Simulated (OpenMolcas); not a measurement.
# Cr²⁺ among point charges: CASSCF levels and susceptibility

How does a field of 6 point charges split the states of Cr²⁺, and what χT follows?

Program: OpenMolcas 26.06. Level of theory: state-averaged CASSCF, spin-orbit coupling by RASSI with atomic mean-field integrals. These are calculated values, not measurements, unless marked.

1 further run of the same task is left out (it didn't finish).

## 1. The atom as given

| Quantity | Value |
| --- | --- |
| Species | Cr²⁺ (chromium, Z = 24, 22 electrons) |
| Basis | ANO-RCC-VTZP [6s5p3d2f1g], 59 functions |
| Scalar Hamiltonian | DKH2, point nucleus |
| Inactive shells | 1s 2s 2p 3s 3p |
| Active space | 4 electrons in 5 orbitals (3d) |
| Some configurations of this space | 3d⁴ |
| Orbitals | optimised for each spin and parity, averaged over all roots |

The outer shells:

3d4
```
3d [↑ ][↑ ][↑ ][↑ ][  ]
```

The ion sits among 6 point charges of -1 e arranged as a trigonal prism (D3h), 1.68 Å from the ion, with a polar angle of 44.7° against the regular 49.1°. The active orbitals were held to one l.

Each step is its own input file, run in one work folder so that later steps find the files of earlier ones. Labels, J, g values, rates, χT and fits are worked out afterwards by a script from the matrices that RASSI stores.

## 2. GATEWAY and SEWARD: basis and integrals

a.inp reads:

```
&GATEWAY
Coord
1

Cr 0.0 0.0 0.0
Basis=ANO-RCC-VTZP
Group=NoSym
NoMove
AngMom=0.0 0.0 0.0
AMFI
XField
6 Angstrom 0
1.181307 0.000000 1.194535 -1.000000
-0.590654 1.023042 1.194535 -1.000000
-0.590654 -1.023042 1.194535 -1.000000
1.181307 0.000000 -1.194535 -1.000000
-0.590654 1.023042 -1.194535 -1.000000
-0.590654 -1.023042 -1.194535 -1.000000
&SEWARD
```

Command:

```sh
$ OMP_NUM_THREADS=1 MOLCAS_MEM=1689 MOLCAS_PROJECT=a pymolcas a.inp > a.log
```

Standard output:

```text
Basis set label: CR.ANO-RCC...6S5P3D2F1G.

      Electronic valence basis set:
      ------------------
      Associated Effective Charge  24.000000 au
      Associated Actual Charge     24.000000 au
      Nuclear Model: Point charge

      Shell  nPrim  nBasis  Cartesian Spherical Contaminant
         s      21       6        X
         p      15       5        X
         d      10       3                 X
         f       6       2                 X
         g       4       1                 X
                  Relativistic Douglas-Kroll-Hess integrals:
                    - DKH order of Hamiltonian: 2
                    - DKH order of Properties : 0
                  Atomic mean-field integrals
```

## 3. Reference wave functions, quintets, 5 roots

a.inp reads:

```
&RASSCF
FileOrb=start.orb
Symmetry=1
Spin=5
nActEl=4 0 0
Inactive=9
Ras2=5
CIRoot=5 5 1
SDav=5
CIMx=300
Iter=120 100
PrWF=0.3
OrbListing=Nothing
MaxOrb=0
SupSym
1
15 10 11 12 13 14 27 28 29 30 31 32 33 34 35 36
>>> COPY $Project.JobIph JOB001
```

start.orb holds the contracted functions of the basis, ordered by shell, or the orbitals of the step before.

Standard output:

```text
Wave function specifications:
      -----------------------------

      Number of closed shell electrons          18
      Number of electrons in active shells       4
      Max number of holes in RAS1 space          0
      Max nr of electrons in RAS3 space          0
      Number of inactive orbitals                9
      Number of active orbitals                  5
      Number of secondary orbitals              45
      Spin quantum number                      2.0
      State symmetry                             1
Orbital specifications:
      -----------------------

      Symmetry species                           1
                                                 a
      Frozen orbitals                            0
      Inactive orbitals                          9
      Active orbitals                            5
      RAS1 orbitals                              0
      RAS2 orbitals                              5
      RAS3 orbitals                              0
      Secondary orbitals                        45
      Deleted orbitals                           0
      Number of basis functions                 59
      Number of CSFs                             5
      Number of root(s) required                 5
      Iter CI   SX   CI       RASSCF       Energy    max ROT     max BLB   max BLB  Level Ln srch  Step   QN
          iter iter root      energy       change     param      element    value   shift minimum  type update
 Nr of preliminary CI iterations:   1
      Total energies have been shifted. Add                -1000.00 au
        1   1   13    0   -52.60326486    0.00E+00   1.78E-01*   9  23 1 -1.94E-01*  0.00   0.00    SX    NO
        2   1   15    0   -52.64127865   -3.80E-02* -1.58E-01*   8  22 1  1.73E-01*  0.00   0.00    SX    NO
        3   1   14    0   -52.63313291    8.15E-03*  1.47E-01*   9  23 1 -1.46E-01*  0.00   0.00    SX    NO
        4   1   15    0   -52.64798217   -1.48E-02* -1.37E-01*   8  22 1  1.37E-01*  0.00   0.00    SX    NO
        5   1   14    0   -52.64042595    7.56E-03* -4.22E-02    8  22 1 -1.29E-01*  0.00   0.47    LS   YES
        6   1   14    0   -52.66226902   -2.18E-02* -5.46E-02    7  21 1 -4.44E-02*  0.00   1.73    SX   YES
        7   1   14    0   -52.66594083   -3.67E-03*  1.69E-02    8  22 1  3.41E-02*  0.00   0.66    QN   YES
        8   1   11    0   -52.66721762   -1.28E-03*  1.92E-03   14  31 1  1.23E-03*  0.00   0.96    QN   YES
        9   1    9    0   -52.66722582   -8.21E-06*  1.65E-04   14  36 1 -3.19E-04*  0.00   1.08    QN   YES
       10   1    8    0   -52.66722608   -2.52E-07*  2.43E-05    6  16 1  6.82E-05   0.00   0.97    QN   YES
       11   1    5    0   -52.66722608   -3.71E-09   5.72E-06    6  16 1  6.02E-06   0.00   1.02    QN   YES
      Convergence after 11 iterations
       12   1    5    0   -52.66722608   -5.12E-11   5.72E-06    7  21 1 -1.22E-06   0.00   1.02    QN   YES
      Natural orbitals and occupation numbers for root  1
      sym 1:   1.000000   1.000000   1.000000  -0.000000   1.000000
      Natural orbitals and occupation numbers for root  2
      sym 1:   1.000000   0.000000   1.000000   1.000000   1.000000
      Natural orbitals and occupation numbers for root  3
      sym 1:   1.000000   1.000000  -0.000000   1.000000   1.000000
::    RASSCF root number  1 Total energy:  -1052.68863669
::    RASSCF root number  2 Total energy:  -1052.68863665
::    RASSCF root number  3 Total energy:  -1052.68003624
::    RASSCF root number  4 Total energy:  -1052.63941041
::    RASSCF root number  5 Total energy:  -1052.63941040
```

## 4. CASSCF: triplets, 45 roots

a.inp reads:

```
&RASSCF
FileOrb=start.orb
Symmetry=1
Spin=3
nActEl=4 0 0
Inactive=9
Ras2=5
CIRoot=45 45 1
SDav=45
CIMx=300
Iter=120 100
PrWF=0.3
OrbListing=Nothing
MaxOrb=0
SupSym
1
15 10 11 12 13 14 27 28 29 30 31 32 33 34 35 36
>>> COPY $Project.JobIph JOB002
```

Standard output:

```text
Wave function specifications:
      -----------------------------

      Number of closed shell electrons          18
      Number of electrons in active shells       4
      Max number of holes in RAS1 space          0
      Max nr of electrons in RAS3 space          0
      Number of inactive orbitals                9
      Number of active orbitals                  5
      Number of secondary orbitals              45
      Spin quantum number                      1.0
      State symmetry                             1
Orbital specifications:
      -----------------------

      Symmetry species                           1
                                                 a
      Frozen orbitals                            0
      Inactive orbitals                          9
      Active orbitals                            5
      RAS1 orbitals                              0
      RAS2 orbitals                              5
      RAS3 orbitals                              0
      Secondary orbitals                        45
      Deleted orbitals                           0
      Number of basis functions                 59
      Number of CSFs                            45
      Number of root(s) required                45
      Iter CI   SX   CI       RASSCF       Energy    max ROT     max BLB   max BLB  Level Ln srch  Step   QN
          iter iter root      energy       change     param      element    value   shift minimum  type update
 Nr of preliminary CI iterations:   1
      Total energies have been shifted. Add                -1000.00 au
        1   1   10    0   -52.53075497    0.00E+00   4.26E-02   14  31 1 -1.63E-02*  0.00   0.00    SX    NO
        2   1   14    0   -52.53107190   -3.17E-04*  3.86E-02    7  22 1 -3.24E-02*  0.00   0.00    SX    NO
        3   1   14    0   -52.53107592   -4.01E-06* -4.14E-02    7  22 1  3.21E-02*  0.00   0.00    SX    NO
        4   1   14    0   -52.53069482    3.81E-04*  4.34E-02    7  22 1 -3.54E-02*  0.00   0.00    SX    NO
        5   1   14    0   -52.53068963    5.18E-06* -2.87E-02    7  22 1  3.73E-02*  0.00   0.50    SX   YES
        6   1   13    0   -52.53236330   -1.67E-03*  6.69E-03    7  22 1 -1.03E-02*  0.00   0.76    QN   YES
        7   1   11    0   -52.53254646   -1.83E-04*  8.03E-04    9  23 1 -7.62E-04*  0.00   1.10    QN   YES
        8   1    8    0   -52.53254808   -1.63E-06* -2.91E-05   14  36 1 -3.20E-05   0.00   0.98    QN   YES
        9   1    6    0   -52.53254809   -2.91E-09   3.73E-06    7  22 1  1.08E-05   0.00   0.98    QN   YES
      Convergence after  9 iterations
       10   1    6    0   -52.53254809   -1.01E-10   3.73E-06   12  29 1  5.16E-07   0.00   0.98    QN   YES
      Natural orbitals and occupation numbers for root  1
      sym 1:   0.923996   0.121266   0.999970   0.121266   1.833502
      Natural orbitals and occupation numbers for root  2
      sym 1:   1.833502   0.121266   0.999970   0.121266   0.923996
      Natural orbitals and occupation numbers for root  3
      sym 1:   1.000383   0.500602   0.999618   0.499398   0.999999
::    RASSCF root number  1 Total energy:  -1052.61459121
::    RASSCF root number  2 Total energy:  -1052.61459120
::    RASSCF root number  3 Total energy:  -1052.60310812
::    RASSCF root number  4 Total energy:  -1052.60310812
::    RASSCF root number  5 Total energy:  -1052.60309291
::    RASSCF root number  6 Total energy:  -1052.60309291
::    RASSCF root number  7 Total energy:  -1052.60172898
::    RASSCF root number  8 Total energy:  -1052.59652288
::    RASSCF root number  9 Total energy:  -1052.59652287
::    RASSCF root number 10 Total energy:  -1052.59122166
::    RASSCF root number 11 Total energy:  -1052.59122162
::    RASSCF root number 12 Total energy:  -1052.58775981
::    RASSCF root number 13 Total energy:  -1052.58775981
::    RASSCF root number 14 Total energy:  -1052.58406825
::    RASSCF root number 15 Total energy:  -1052.58406824
::    RASSCF root number 16 Total energy:  -1052.57499864
::    RASSCF root number 17 Total energy:  -1052.57212931
::    RASSCF root number 18 Total energy:  -1052.57212931
::    RASSCF root number 19 Total energy:  -1052.57058428
::    RASSCF root number 20 Total energy:  -1052.57058428
::    RASSCF root number 21 Total energy:  -1052.56076093
::    RASSCF root number 22 Total energy:  -1052.55271935
::    RASSCF root number 23 Total energy:  -1052.53885476
::    RASSCF root number 24 Total energy:  -1052.53885476
::    RASSCF root number 25 Total energy:  -1052.53811867
::    RASSCF root number 26 Total energy:  -1052.53811866
::    RASSCF root number 27 Total energy:  -1052.53349736
::    RASSCF root number 28 Total energy:  -1052.53349736
::    RASSCF root number 29 Total energy:  -1052.53168971
::    RASSCF root number 30 Total energy:  -1052.53168971
```

## 5. CASSCF: singlets, 50 roots

a.inp reads:

```
&RASSCF
FileOrb=start.orb
Symmetry=1
Spin=1
nActEl=4 0 0
Inactive=9
Ras2=5
CIRoot=50 50 1
SDav=50
CIMx=300
Iter=120 100
PrWF=0.3
OrbListing=Nothing
MaxOrb=0
SupSym
1
15 10 11 12 13 14 27 28 29 30 31 32 33 34 35 36
>>> COPY $Project.JobIph JOB003
```

Standard output:

```text
Wave function specifications:
      -----------------------------

      Number of closed shell electrons          18
      Number of electrons in active shells       4
      Max number of holes in RAS1 space          0
      Max nr of electrons in RAS3 space          0
      Number of inactive orbitals                9
      Number of active orbitals                  5
      Number of secondary orbitals              45
      Spin quantum number                      0.0
      State symmetry                             1
Orbital specifications:
      -----------------------

      Symmetry species                           1
                                                 a
      Frozen orbitals                            0
      Inactive orbitals                          9
      Active orbitals                            5
      RAS1 orbitals                              0
      RAS2 orbitals                              5
      RAS3 orbitals                              0
      Secondary orbitals                        45
      Deleted orbitals                           0
      Number of basis functions                 59
      Number of CSFs                            50
      Number of root(s) required                50
      Iter CI   SX   CI       RASSCF       Energy    max ROT     max BLB   max BLB  Level Ln srch  Step   QN
          iter iter root      energy       change     param      element    value   shift minimum  type update
 Nr of preliminary CI iterations:   1
      Total energies have been shifted. Add                -1000.00 au
        1   1   10    0   -52.46611479    0.00E+00  -1.69E-02   11  28 1 -8.70E-03*  0.00   0.00    SX    NO
        2   1   13    0   -52.46622524   -1.10E-04*  1.56E-02    8  21 1 -1.61E-02*  0.00   0.00    SX    NO
        3   1   13    0   -52.46619797    2.73E-05* -1.69E-02    8  21 1  1.61E-02*  0.00   0.00    SX    NO
        4   1   13    0   -52.46611893    7.90E-05* -1.79E-02    7  22 1 -1.79E-02*  0.00   0.00    SX    NO
        5   1   13    0   -52.46607769    4.12E-05* -1.27E-02    7  22 1  1.91E-02*  0.00   0.49    SX   YES
        6   1   13    0   -52.46650146   -4.24E-04*  3.40E-03    7  22 1 -6.94E-03*  0.00   0.73    QN   YES
        7   1   10    0   -52.46657317   -7.17E-05*  2.16E-04    9  23 1 -2.58E-04*  0.00   1.05    QN   YES
        8   1    7    0   -52.46657335   -1.77E-07* -9.60E-06   14  36 1 -1.04E-05   0.00   0.98    QN   YES
        9   1    5    0   -52.46657335   -3.69E-10  -1.17E-06    7  22 1  3.82E-06   0.00   0.90    QN   YES
      Convergence after  9 iterations
       10   1    5    0   -52.46657335   -1.18E-11  -1.17E-06    6  16 1  3.20E-07   0.00   0.90    QN   YES
      Natural orbitals and occupation numbers for root  1
      sym 1:   1.000002   0.073675   1.852650   0.073675   0.999998
      Natural orbitals and occupation numbers for root  2
      sym 1:   1.000015   0.073675   1.852650   0.073675   0.999985
      Natural orbitals and occupation numbers for root  3
      sym 1:   1.179058   0.163075   1.315705   0.163074   1.179087
::    RASSCF root number  1 Total energy:  -1052.56524149
::    RASSCF root number  2 Total energy:  -1052.56524149
::    RASSCF root number  3 Total energy:  -1052.56428377
::    RASSCF root number  4 Total energy:  -1052.55809647
::    RASSCF root number  5 Total energy:  -1052.55809647
::    RASSCF root number  6 Total energy:  -1052.55328828
::    RASSCF root number  7 Total energy:  -1052.55328827
::    RASSCF root number  8 Total energy:  -1052.55237877
::    RASSCF root number  9 Total energy:  -1052.55237877
::    RASSCF root number 10 Total energy:  -1052.54945210
::    RASSCF root number 11 Total energy:  -1052.54945210
::    RASSCF root number 12 Total energy:  -1052.54738631
::    RASSCF root number 13 Total energy:  -1052.54738631
::    RASSCF root number 14 Total energy:  -1052.53392618
::    RASSCF root number 15 Total energy:  -1052.53392618
::    RASSCF root number 16 Total energy:  -1052.52839035
::    RASSCF root number 17 Total energy:  -1052.52839034
::    RASSCF root number 18 Total energy:  -1052.52706921
::    RASSCF root number 19 Total energy:  -1052.52315771
::    RASSCF root number 20 Total energy:  -1052.52315769
::    RASSCF root number 21 Total energy:  -1052.51705200
::    RASSCF root number 22 Total energy:  -1052.51705198
::    RASSCF root number 23 Total energy:  -1052.51576613
::    RASSCF root number 24 Total energy:  -1052.51576613
::    RASSCF root number 25 Total energy:  -1052.51560883
::    RASSCF root number 26 Total energy:  -1052.49910386
::    RASSCF root number 27 Total energy:  -1052.49910385
::    RASSCF root number 28 Total energy:  -1052.47674511
::    RASSCF root number 29 Total energy:  -1052.47674511
::    RASSCF root number 30 Total energy:  -1052.46107774
```

(Part 1 of 2 ends here.)

Time and hardware: the OpenMolcas run behind this needed 21 s on one thread (processor not recorded).
